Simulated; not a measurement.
# Cu: energies, forces and stress near the listed structure, part 2 of 2

Aim: see how energy, forces, stress and gap of Cu answer to further strains and shifts, swapped elements. Nothing is relaxed unless a step says so.

DFT PBEsol, scalar-relativistic, plane waves, PAW. The steps go on from the part before.

### 6 Substitution of an element, cell strained: Cu → Au

File input.yaml:

```yaml
crystal:
  lattice:
    - [0.0, 1.9054204909, 1.9054204909]
    - [1.9054204909, 0.0, 1.9054204909]
    - [1.9054204909, 1.9054204909, 0.0]
  atoms:
    - { symbol: Au, position: [0.0, 0.0, 0.0] }
basis:
  ecutwfc: 420
kpoints:
  mp_grid: { grid: [18, 18, 18] }
hamiltonian:
  xc: pbesol
scf:
  occupations: { method: gaussian, width: 0.1 }
output:
  forces: true
  stress: true
  eigenvalues: true
```

Run with:

```console
> dft run input.yaml --threads 1 --pin off --max-ram 1331MiB --backend cpu --events-out ev --progress --plain --runs-dir out
```

The log of the run:

```text
Warning: RAYON_NUM_THREADS=1 ignored (pool sized by the plan → 1); use --threads N
Engine: dft, x86_64-unknown-linux-gnu
Pseudopotentials: kind: paw
Pseudopotential: Au, paw, valence charge 19, recommended cutoff 420 eV (normal), Au.paw
Functional definition: PBEsol
  exchange = pbesol_x
  correlation = pbesol_c
Crystal: 1 atoms, lattice volume = 13.836 Å³
Basis set: ecut = 420 eV, 283 PW (Γ), exchange–correlation on 40×40×40 points (8 copies of the dense FFT grid, shifted against one another)
Bands: 14, of which v1, the nominal top of the filled ones, is band 10 counted from 1 (9 counted from 0)
Symmetry: 48 space group operations
Space group: Fm-3m (ITA 225), of the structure as read, at distance tolerance 2.4e-5 Å
k-points: 195 of 5832
Non-local potential: Au, projectors of the file, l = 0: 3, l = 1: 2, l = 2: 2, l = 3: 1
PAW form: soft (Blöchl's): semilocal exchange-correlation on the pseudo side does not see the compensation charge
PAW frozen core: Au, regenerated for the run's functional, and the local potential with it (the file was generated under x = pbe(κ = 0.804, μ = 0.2195149727645171), c = pbe(β = 0.06672455060314922))
PAW one-centre angular grid: Au, 590 points (default); XC on 64 Gauss nodes
Initial density: superposition of atomic densities (neutral atoms: chi_scale 0, normalization atom), corrected by the library's trained network
Initial wavefunctions: pseudopotential atomic-orbital guess
Functional: x = pbesol(κ = 0.804, μ = 0.12345679012345678), c = pbesol(β = 0.046)
SCF iter   1: F=—  HF=-13006.586381 eV  |F-HF|=—  |Δ(HF+E_count)|=         —  Δρ=8.20e-3  dr2=8.19e-3  ethr=1.77e-3  ⟨swp⟩=4.8  Hψ=13972  notcnv=0
preconditioner: auto → none  [metal: Δε(μ)=0.087 eV  Ē_g=18.349 eV  σ=0.100 eV  W_gap=0.45  n_scr=8 (ndim 8)  ℏωp=33.1 eV  f_vac=0.000  D(μ)=0.34/eV (n_scr^D=0)  sad-step TF]
SCF iter   2: F=—  HF=-13006.583915 eV  |F-HF|=—  |Δ(HF+E_count)|=   2.47e-3  Δρ=3.87e-3  dr2=1.82e-3  ethr=4.31e-5  ⟨swp⟩=1.0  Hψ=4290  notcnv=0
SCF iter   3: F=—  HF=-13006.583357 eV  |F-HF|=—  |Δ(HF+E_count)|=   5.58e-4  Δρ=5.45e-4  dr2=2.32e-5  ethr=9.56e-6  ⟨swp⟩=2.0  Hψ=3692  notcnv=0
SCF iter   4: F=—  HF=-13006.583364 eV  |F-HF|=—  |Δ(HF+E_count)|=   6.70e-6  Δρ=6.10e-5  dr2=1.69e-7  ethr=1.22e-7  ⟨swp⟩=2.0  Hψ=4519  notcnv=0
iter 5 did not close the SCF: its close was put off for the readings that it lacked (scf_convergence_deferred on its scf_iter line)
SCF iter   5: F=-13006.583364 eV  HF=-13006.583364 eV  |F-HF|=8.99e-10  |Δ(HF+E_count)|=   3.02e-7  Δρ=5.84e-6  dr2=2.60e-9  ethr=8.88e-10  ⟨swp⟩=2.3  Hψ=3843  notcnv=0
SCF iter   6: F=-13006.583364 eV  HF=-13006.583364 eV  |F-HF|=1.82e-12  |Δ(HF+E_count)|=  3.46e-11  Δρ=3.45e-7  dr2=1.18e-11  ethr=1.37e-11  ⟨swp⟩=2.7  Hψ=8795  notcnv=0
SCF 1 converged in 6 iterations: F = -13006.583364 eV  dr2 = 1.18e-11
SCF converged after 6 iterations
Free energy (F): -13006.583364 eV
Harris-Foulkes:  -13006.583364 eV  (|F-HF|=1.82e-12)
Internal energy: -13006.581627 eV  (E = F + TS)
E sigma→0 (E₀):  -13006.582496 eV
Entropy (-TS):   -0.001737 eV (-1.737 meV/atom)
Fermi energy:    27.021898 eV
--- Per-component energies (eV) ---
  E_band       = -107.085960
  E_kinetic    = 611.553465
  E_local      = -1392.842778  (includes V_loc(G=0)·N_el)
  E_nonlocal   = 77.538426
  E_hartree    = 619.550234
  E_xc         = -229.592176
  E_vxc        = -278.631043  (∫ρ·V_xc dr)
  E_paw        = -9566.052255  (= ΣΔE_a)
  E_vpaw       = -363.805967  (= ΣTr[D̂ρ^β])
  E_aug_tail   = 0.001306  (compensation charges beyond the density's cutoff)
  E_ewald      = -3127.047329
  E_core_change = 0.309479  (= ΣΔE_core)
  E_smearing   = -0.001737  (= −TS)
  E_closure    = -0.000000  (closes the sum)
  Σ components = -13006.583364   (vs F -13006.583364, Δ=0.00e0)
--- Forces (eV/Å), atoms counted from 1 ---
  atom   1  Au    -0.00000000     0.00000000     0.00000000
  max |Σ_I F_I| component: 1.19e-31 eV/Å
--- Stress (GPa, compression-positive) ---
       65.085849      -0.000000      -0.000000
       -0.000000      65.085849       0.000000
       -0.000000      -0.000000      65.085849
  P = ⅓ Tr σ = 65.0858 GPa (650.858 kbar)
--- Band table (eV; the first three rows and the last of 195) ---
  k-point 0: bands = ["-79.4177", "-30.6299", "-30.6299", "-30.6299", "14.5426", "20.8989", "20.8989", "20.8989", "23.0998", "23.0998", "40.7834", "45.9709", "45.9709", "45.9709"]
  k-point 1: bands = ["-79.4166", "-30.6453", "-30.6321", "-30.6321", "14.6750", "20.8435", "20.9508", "20.9508", "23.0715", "23.0715", "40.9821", "45.2686", "46.1682", "46.1682"]
  k-point 2: bands = ["-79.4136", "-30.6893", "-30.6384", "-30.6384", "15.0591", "20.7028", "21.0866", "21.0866", "23.0116", "23.0116", "41.5221", "43.7928", "46.7426", "46.7426"]
  k-point 194: bands = ["-79.3712", "-30.9846", "-30.9355", "-30.8210", "18.9418", "19.7313", "20.6782", "22.8590", "25.3136", "32.8764", "33.2213", "34.7079", "37.8086", "50.5274"]
```

It took 5.9 s on 1 thread of an x86-64 CPU, shared host; peak memory 0.32 GiB.

### 7 One element swapped, cell strained: Cu → Zn, first probe

The change: Zn takes all sites of Cu, and lengths are scaled by 0.955 as a first guess of the size; strain xx, yy, zz, yz, xz, xy = +0.5, +0.5, +0.5, +0.0, +0.0, +0.0 %.

File input.yaml:

```yaml
crystal:
  lattice:
    - [0.0, 1.7331739568, 1.7331739568]
    - [1.7331739568, 0.0, 1.7331739568]
    - [1.7331739568, 1.7331739568, 0.0]
  atoms:
    - { symbol: Zn, position: [0.0, 0.0, 0.0] }
basis:
  ecutwfc: 420
kpoints:
  mp_grid: { grid: [8, 8, 8] }
hamiltonian:
  xc: pbesol
scf:
  occupations: { method: gaussian, width: 0.1 }
output:
  forces: true
  stress: true
  eigenvalues: true
```

Run with:

```console
> dft run input.yaml --threads 1 --pin off --max-ram 1331MiB --backend cpu --events-out ev --progress --plain --runs-dir out
```

The log of the run:

```text
[... 28 lines left out ...]
SCF 1 converged in 6 iterations: F = -3280.389377 eV  dr2 = 7.66e-11
SCF converged after 6 iterations
Free energy (F): -3280.389377 eV
Harris-Foulkes:  -3280.389377 eV  (|F-HF|=1.55e-11)
Internal energy: -3280.386637 eV  (E = F + TS)
E sigma→0 (E₀):  -3280.388007 eV
Entropy (-TS):   -0.002740 eV (-2.740 meV/atom)
Fermi energy:    17.943553 eV
--- Per-component energies (eV) ---
  E_band       = 114.481456
  E_kinetic    = 136.357716
  E_local      = -1274.317048  (includes V_loc(G=0)·N_el)
  E_nonlocal   = 609.520389
  E_hartree    = 542.820914
  E_xc         = -139.922224
  E_vxc        = -57.990390  (∫ρ·V_xc dr)
  E_paw        = -1784.324622  (= ΣΔE_a)
  E_vpaw       = -384.730552  (= ΣTr[D̂ρ^β])
  E_aug_tail   = -0.000344  (compensation charges beyond the density's cutoff)
  E_ewald      = -1371.318773
  E_core_change = 0.797355  (= ΣΔE_core)
  E_smearing   = -0.002740  (= −TS)
  E_closure    = -0.000000  (closes the sum)
  Σ components = -3280.389377   (vs F -3280.389377, Δ=0.00e0)
--- Forces (eV/Å), atoms counted from 1 ---
  atom   1  Zn    -0.00000000    -0.00000000    -0.00000000
  max |Σ_I F_I| component: 1.23e-31 eV/Å
--- Stress (GPa, compression-positive) ---
       57.808815      -0.000000       0.000000
       -0.000000      57.808815      -0.000000
       -0.000000      -0.000000      57.808815
  P = ⅓ Tr σ = 57.8088 GPa (578.088 kbar)
--- Band table (eV; the first three rows and the last of 29) ---
  k-point 0: bands = ["3.8437", "8.7834", "8.7834", "8.7834", "9.5495", "9.5495", "38.7088", "41.3328", "41.3328", "41.3328"]
  k-point 1: bands = ["4.4500", "8.7005", "8.8730", "8.8730", "9.5258", "9.5258", "34.1653", "39.3317", "39.8298", "39.8298"]
  k-point 2: bands = ["6.0363", "8.7391", "8.9352", "8.9352", "9.6377", "9.6377", "27.1455", "38.4526", "38.4526", "38.5534"]
  k-point 28: bands = ["7.9308", "8.4582", "8.4582", "9.5555", "10.2325", "20.3038", "20.3038", "22.4941", "23.2971", "44.4438"]
```

It took 3.1 s on 1 thread of an x86-64 CPU, shared host; peak memory 0.27 GiB.

### 8 Substitution of an element, cell strained: Cu → Zn

Edit input.yaml of step 7 so:

```diff
@@ -10,3 +10,3 @@
 kpoints:
-  mp_grid: { grid: [8, 8, 8] }
+  mp_grid: { grid: [20, 20, 20] }
 hamiltonian:
```

Run with:

```console
> dft run input.yaml --threads 1 --pin off --max-ram 1331MiB --backend cpu --events-out ev --progress --plain --runs-dir out
```

The log of the run:

```text
Warning: RAYON_NUM_THREADS=1 ignored (pool sized by the plan → 1); use --threads N
[... 2 set-up lines as earlier in the session ...]
Pseudopotential: Zn, paw, valence charge 12, recommended cutoff 420 eV (normal), Zn.paw
[... 3 set-up lines as earlier in the session ...]
Crystal: 1 atoms, lattice volume = 10.413 Å³
Basis set: ecut = 420 eV, 181 PW (Γ), exchange–correlation on 36×36×36 points (8 copies of the dense FFT grid, shifted against one another)
Bands: 10, of which v1, the nominal top of the filled ones, is band 6 counted from 1 (5 counted from 0)
[... 2 set-up lines as earlier in the session ...]
k-points: 256 of 8000
Non-local potential: Zn, projectors of the file, l = 0: 2, l = 1: 2, l = 2: 3, l = 3: 1
[... 1 set-up line as earlier in the session ...]
PAW frozen core: Zn, regenerated for the run's functional, and the local potential with it (the file was generated under x = pbe(κ = 0.804, μ = 0.2195149727645171), c = pbe(β = 0.06672455060314922))
PAW one-centre angular grid: Zn, 590 points (default); XC on 64 Gauss nodes
[... 3 set-up lines as earlier in the session ...]
SCF iter   1: F=—  HF=-3280.377873 eV  |F-HF|=—  |Δ(HF+E_count)|=         —  Δρ=6.29e-3  dr2=2.61e-3  ethr=1.77e-3  ⟨swp⟩=4.8  Hψ=16632  notcnv=0
preconditioner: auto → none  [metal: Δε(μ)=0.050 eV  Ē_g=21.006 eV  σ=0.100 eV  W_gap=0.27  n_scr=0 (ndim 8)  ℏωp=39.9 eV  f_vac=0.000  D(μ)=0.28/eV (n_scr^D=0)]
SCF iter   2: F=—  HF=-3280.377377 eV  |F-HF|=—  |Δ(HF+E_count)|=   4.97e-4  Δρ=3.73e-3  dr2=5.93e-4  ethr=2.17e-5  ⟨swp⟩=2.3  Hψ=6808  notcnv=0  defer=5
SCF iter   3: F=—  HF=-3280.376995 eV  |F-HF|=—  |Δ(HF+E_count)|=   3.82e-4  Δρ=6.68e-4  dr2=1.71e-5  ethr=4.94e-6  ⟨swp⟩=2.0  Hψ=3981  notcnv=0  defer=5
SCF iter   4: F=—  HF=-3280.377001 eV  |F-HF|=—  |Δ(HF+E_count)|=   6.57e-6  Δρ=1.45e-4  dr2=5.47e-7  ethr=1.43e-7  ⟨swp⟩=2.6  Hψ=4226  notcnv=0  defer=5
iter 5 did not close the SCF: its close was put off for the readings that it lacked (scf_convergence_deferred on its scf_iter line)
SCF iter   5: F=-3280.377002 eV  HF=-3280.377002 eV  |F-HF|=2.30e-10  |Δ(HF+E_count)|=   3.90e-7  Δρ=9.95e-6  dr2=3.96e-9  ethr=4.56e-9  ⟨swp⟩=2.3  Hψ=4024  notcnv=0  defer=5
SCF iter   6: F=-3280.377002 eV  HF=-3280.377002 eV  |F-HF|=5.50e-11  |Δ(HF+E_count)|=  5.38e-10  Δρ=2.03e-6  dr2=1.46e-10  ethr=3.30e-11  ⟨swp⟩=1.9  Hψ=8374  notcnv=0
SCF 1 converged in 6 iterations: F = -3280.377002 eV  dr2 = 1.46e-10
SCF converged after 6 iterations
Free energy (F): -3280.377002 eV
Harris-Foulkes:  -3280.377002 eV  (|F-HF|=5.50e-11)
Internal energy: -3280.375613 eV  (E = F + TS)
E sigma→0 (E₀):  -3280.376307 eV
Entropy (-TS):   -0.001389 eV (-1.389 meV/atom)
Fermi energy:    17.983237 eV
--- Per-component energies (eV) ---
  E_band       = 114.569948
  E_kinetic    = 136.373460
  E_local      = -1274.441379  (includes V_loc(G=0)·N_el)
  E_nonlocal   = 609.576054
  E_hartree    = 542.916228
  E_xc         = -139.920687
  E_vxc        = -57.987070  (∫ρ·V_xc dr)
  E_paw        = -1784.357527  (= ΣΔE_a)
  E_vpaw       = -384.783084  (= ΣTr[D̂ρ^β])
  E_aug_tail   = -0.000344  (compensation charges beyond the density's cutoff)
  E_ewald      = -1371.318773
  E_core_change = 0.797355  (= ΣΔE_core)
  E_smearing   = -0.001389  (= −TS)
  E_closure    = -0.000000  (closes the sum)
  Σ components = -3280.377002   (vs F -3280.377002, Δ=0.00e0)
--- Forces (eV/Å), atoms counted from 1 ---
  atom   1  Zn    -0.00000000    -0.00000000     0.00000000
  max |Σ_I F_I| component: 2.55e-31 eV/Å
--- Stress (GPa, compression-positive) ---
       58.321555      -0.000000       0.000000
       -0.000000      58.321555      -0.000000
        0.000000       0.000000      58.321555
  P = ⅓ Tr σ = 58.3216 GPa (583.216 kbar)
--- Band table (eV; the first three rows and the last of 256) ---
  k-point 0: bands = ["3.8440", "8.7913", "8.7913", "8.7913", "9.5571", "9.5571", "38.7088", "41.3330", "41.3330", "41.3330"]
  k-point 1: bands = ["3.9426", "8.7757", "8.8081", "8.8081", "9.5511", "9.5511", "38.0159", "40.0114", "40.9202", "40.9202"]
  k-point 2: bands = ["4.2349", "8.7340", "8.8530", "8.8530", "9.5381", "9.5381", "35.5911", "39.4515", "40.1921", "40.1921"]
  k-point 255: bands = ["7.9368", "8.4654", "8.4654", "9.5630", "10.2412", "20.3056", "20.3056", "22.4956", "23.2986", "44.4448"]
```

Wall time 10 s (1 thread of an x86-64 CPU, shared host); peak memory 0.32 GiB.

### 9 Results

The summary covers parts 1 to 2.

```
step                                                case  energy (meV/atom)  pressure (GPa)  largest force (eV/Å)  gap on the mesh (eV)
   2                     a change within the space group               +0.0            14.5                  0.00                  0.00
   3                      a distortion of lower symmetry             -14.8*             2.3                  0.00                  0.00
   4                      a distortion of lower symmetry            +111.3*            -5.6                  0.00                  0.00
   6  substitution of an element, cell strained: Cu → Au                n/a            65.1                  0.00                  0.00
   8  substitution of an element, cell strained: Cu → Zn                n/a            58.3                  0.00                  0.00
```

Energies are counted from step 2, with the smearing taken to zero; a star marks another k mesh, which can shift energies by itself, so starred rows don't rank against the others. Other atoms or functionals have another zero of energy (n/a). A gap of 0.00 means none on the mesh at this level.

In words: The distorted cells of the listed formula and level show no gap on the mesh. The runs treat Au without spin-orbit coupling.
